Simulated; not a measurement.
# CH5GaOSSi: one molecule under many settings, part 2 of 2

Gaussian basis; the settings change from run to run. The steps go on from the part before.

### Step 9. B3LYP/def2-mTZVPP

This run has density fitting with def2-universal-jkfit, a grid of angular degree 11, D3(BJ) dispersion.

Input file in.yaml:

```yaml
crystal:
  periodic: [false, false, false]
  atoms:
    - {symbol: Ga, position_ang: [-1.885689, 0.275758, -1.350381]}
    - {symbol: Si, position_ang: [-0.286537, -0.786661, 0.107432]}
    - {symbol: O, position_ang: [0.225252, 0.095467, 1.436832]}
    - {symbol: C, position_ang: [1.551141, 0.375483, 1.033203]}
    - {symbol: S, position_ang: [1.698874, -0.428437, -0.635876]}
    - {symbol: H, position_ang: [-2.520285, 1.669320, -1.005061]}
    - {symbol: H, position_ang: [-2.188332, -0.384398, -2.745368]}
    - {symbol: H, position_ang: [-0.585312, -2.199307, 0.488805]}
    - {symbol: H, position_ang: [2.272207, -0.067975, 1.723157]}
    - {symbol: H, position_ang: [1.718684, 1.450749, 0.947248]}
basis:
  gaussian: {orbitals: def2-mTZVPP, fitting: {mean_field: def2-universal-jkfit}, final_grid: {core_spheres: 5, valence_spheres: 4, degree: 11}}
hamiltonian: {xc: {name: B3LYP}, dispersion: d3bj}
output: {forces: true}
```

The run is started by

```
$ dft run in.yaml --threads 4 --pin off --events-out ev --progress --plain --max-ram 10444MiB
```

The program printed:

```text
Functional definition: B3LYP
  name "B3LYP"
  cite "Stephens, Devlin, Chabalowski & Frisch, J. Phys. Chem. 98, 11623 (1994) doi:10.1021/j100096a001"
  cite "Becke, Phys. Rev. A 38, 3098 (1988) doi:10.1103/PhysRevA.38.3098"
  cite "Lee, Yang & Parr, Phys. Rev. B 37, 785 (1988) doi:10.1103/PhysRevB.37.785"
  cite "Vosko, Wilk & Nusair, Can. J. Phys. 58, 1200 (1980) doi:10.1139/p80-159"
  parameter a0 = 0.2
  parameter ax = 0.72
  parameter ac = 0.81
  exchange = (1 - a0 - ax)*slater_x + ax*b88_x + a0*exact_x
  correlation = (1 - ac)*vwn_rpa_c + ac*lyp_c
764 factors; integrals over basis functions are off by at most 8.8e-1 eV
mean field evaluation 1: about -74254.8452 eV, gradient 5.9e1 eV
mean field evaluation 2: about -74187.4025 eV, gradient 1.5e2 eV
mean field evaluation 4: about -74260.5470 eV, gradient 1.0e1 eV
mean field evaluation 8: about -74260.8208 eV, gradient 5.7e-1 eV
mean field evaluation 16: about -74260.8216 eV, gradient 3.3e-4 eV
mean field -74260.82159771 eV, -2729.0348579232 hartree, gradient 5.6e-5 eV, S^2 0.000000; 0 other end points of the search recorded, 0 dependent functions left out
the calculation of the forces begins
reference -74260.82186988 eV, -2729.0348679251 hartree; 40, 40 occupied and 118, 118 virtual orbitals, 764 factors
Total energy: -74261.31570281 eV, -2729.0530159506 hartree
Atom 0 at    -1.885689     0.275758    -1.350381 Å, force    -0.068558     0.065248    -0.090388 eV/Å
Atom 1 at    -0.286537    -0.786661     0.107432 Å, force    -0.565389    -0.514186    -0.037472 eV/Å
Atom 2 at     0.225252     0.095467     1.436832 Å, force    -0.228878     0.113873     0.230555 eV/Å
Atom 3 at     1.551141     0.375483     1.033203 Å, force     0.452118     0.468084     0.543130 eV/Å
Atom 4 at     1.698874    -0.428437    -0.635876 Å, force     0.372976    -0.117127    -0.503065 eV/Å
Atom 5 at    -2.520285     1.669320    -1.005061 Å, force     0.012056    -0.025639    -0.005000 eV/Å
Atom 6 at    -2.188332    -0.384398    -2.745368 Å, force     0.004657     0.021434     0.012041 eV/Å
Atom 7 at    -0.585312    -2.199307     0.488805 Å, force     0.017749     0.069984    -0.018327 eV/Å
Atom 8 at     2.272207    -0.067975     1.723157 Å, force     0.009547    -0.053997    -0.116951 eV/Å
Atom 9 at     1.718684     1.450749     0.947248 Å, force    -0.006278    -0.027675    -0.014523 eV/Å
Dipole moment:    -0.098134    -0.002934     0.046241 e Å
```

Run time: 0.9 s. Hardware: 4 threads of INTEL XEON PLATINUM 8581C at 2.30GHz, shared host; peak memory 0.34 GiB.

Largest force 0.848 eV/Å, dipole 0.52 D.

### Step 10. PBEsol/STO-3G

This run has charge +1, multiplicity 2, atoms shaken by 0.08 Å, density fitting with cc-pVTZ-jkfit, a grid of angular degree 47, D3(BJ) dispersion.

Input file in.yaml:

```yaml
crystal:
  periodic: [false, false, false]
  atoms:
    - {symbol: Ga, position_ang: [-1.835250, 0.426567, -1.280639]}
    - {symbol: Si, position_ang: [-0.338204, -0.709687, 0.116737]}
    - {symbol: O, position_ang: [0.134676, 0.109022, 1.323954]}
    - {symbol: C, position_ang: [1.544573, 0.417616, 0.853424]}
    - {symbol: S, position_ang: [1.626410, -0.374964, -0.661470]}
    - {symbol: H, position_ang: [-2.477877, 1.656702, -1.039875]}
    - {symbol: H, position_ang: [-2.163178, -0.481483, -2.738198]}
    - {symbol: H, position_ang: [-0.558399, -2.261530, 0.445930]}
    - {symbol: H, position_ang: [2.220249, 0.004006, 1.798142]}
    - {symbol: H, position_ang: [1.569537, 1.326876, 0.963597]}
basis:
  gaussian: {orbitals: STO-3G, fitting: {mean_field: cc-pVTZ-jkfit}, final_grid: {core_spheres: 20, valence_spheres: 16, degree: 47}}
total_charge: 1
magnetization: {spin_polarized: true, initial_magnetization: 1}
hamiltonian: {xc: {name: PBEsol}, dispersion: d3bj}
```

Same command.

The program printed:

```text
Functional definition: PBEsol
  name "PBEsol"
  cite "Perdew et al., Phys. Rev. Lett. 100, 136406 (2008) doi:10.1103/PhysRevLett.100.136406"
  cite "Perdew, Burke & Ernzerhof, Phys. Rev. Lett. 77, 3865 (1996) doi:10.1103/PhysRevLett.77.3865"
  parent pbesol
  exchange = pbesol_x
  correlation = pbesol_c
757 factors; integrals over basis functions are off by at most 1.7e-2 eV
mean field evaluation 1: about -71946.5709 eV, gradient 2.3e2 eV
mean field evaluation 2: about -72493.8238 eV, gradient 1.8e2 eV
mean field evaluation 4: about -72842.8563 eV, gradient 1.6e2 eV
mean field evaluation 8: about -73086.1213 eV, gradient 1.3e2 eV
mean field evaluation 16: about -73272.6514 eV, gradient 1.7e1 eV
mean field evaluation 32: about -73275.1921 eV, gradient 1.4e-3 eV
mean field evaluation 64: about -73275.1612 eV, gradient 6.1e-1 eV
mean field evaluation 96: about -73274.5889 eV, gradient 5.1e0 eV
mean field evaluation 128: about -73275.1215 eV, gradient 5.3e-1 eV
mean field -73275.19211516 eV, -2692.8136425232 hartree, gradient 2.1e-6 eV, S^2 0.763715; 10 other end points of the search recorded, 0 dependent functions left out
reference -73275.19214255 eV, -2692.8136435295 hartree; 40, 39 occupied and 11, 12 virtual orbitals, 757 factors
Total energy: -73275.31216286 eV, -2692.8180541945 hartree
```

Wall time 3.3 s (4 threads of INTEL XEON PLATINUM 8581C at 2.30GHz, shared host).

⟨S²⟩ 0.764.

### Step 11. All runs side by side

```tsv
level	charge	multiplicity	geometry	functions	energy (eV)	time
wB97X-V/aug-cc-pVDZ	0	1	relaxed	181	-74247.784	5.5 s
PBE0/def2-TZVP	0	1	relaxed	214	-74241.297	1.6 s
wB97X/6-31G*	0	3	scaled	113	-74242.387	7 s
B2PLYP/cc-pVTZ	0	1	shaken	241	-74235.339	9.5 s
r2SCAN0/aug-cc-pVDZ	0	1	relaxed	181	-74251.491	3.3 s
B97/def2-TZVP	0	1	relaxed	214	-74252.850	4.4 s
HSE06/def2-mTZVP	0	1	shaken	138	-74233.650	1.4 s
B3LYP/def2-mTZVPP	0	1	relaxed	158	-74261.316	0.9 s
PBEsol/STO-3G	1	2	shaken	51	-73275.312	3.3 s
```

### Step 12. Outcome

What follows sums up all 2 parts.

```
                                         quantity                     value
                                             runs                         9
                                         quickest  B3LYP/def2-mTZVPP, 0.9 s
                                          slowest     B2PLYP/cc-pVTZ, 9.5 s
spread of total energies, same state and geometry                   20.0 eV
                  dipole, same state and geometry            0.51 to 0.69 D
```

**Reading.** B2PLYP/cc-pVTZ took 11 times as long as B3LYP/def2-mTZVPP. The jobs differ in tasks and options as well as level. Total energies at one charge and spin differ by 20 eV between levels, so only differences within one level mean anything. At the PBE0-D4/def2-TZVP geometry and in the same state, the sound runs without point charges leave forces up to 1.43 eV/Å (wB97X-V/aug-cc-pVDZ), against 6.3 eV/Å where the atoms were moved. At that geometry and state the dipole changes by 34 % between the lowest and highest value.

Hardware for the timed runs behind this: 4 threads of Intel Xeon Platinum 8581C. The machines were shared with other jobs. The program was a development build.
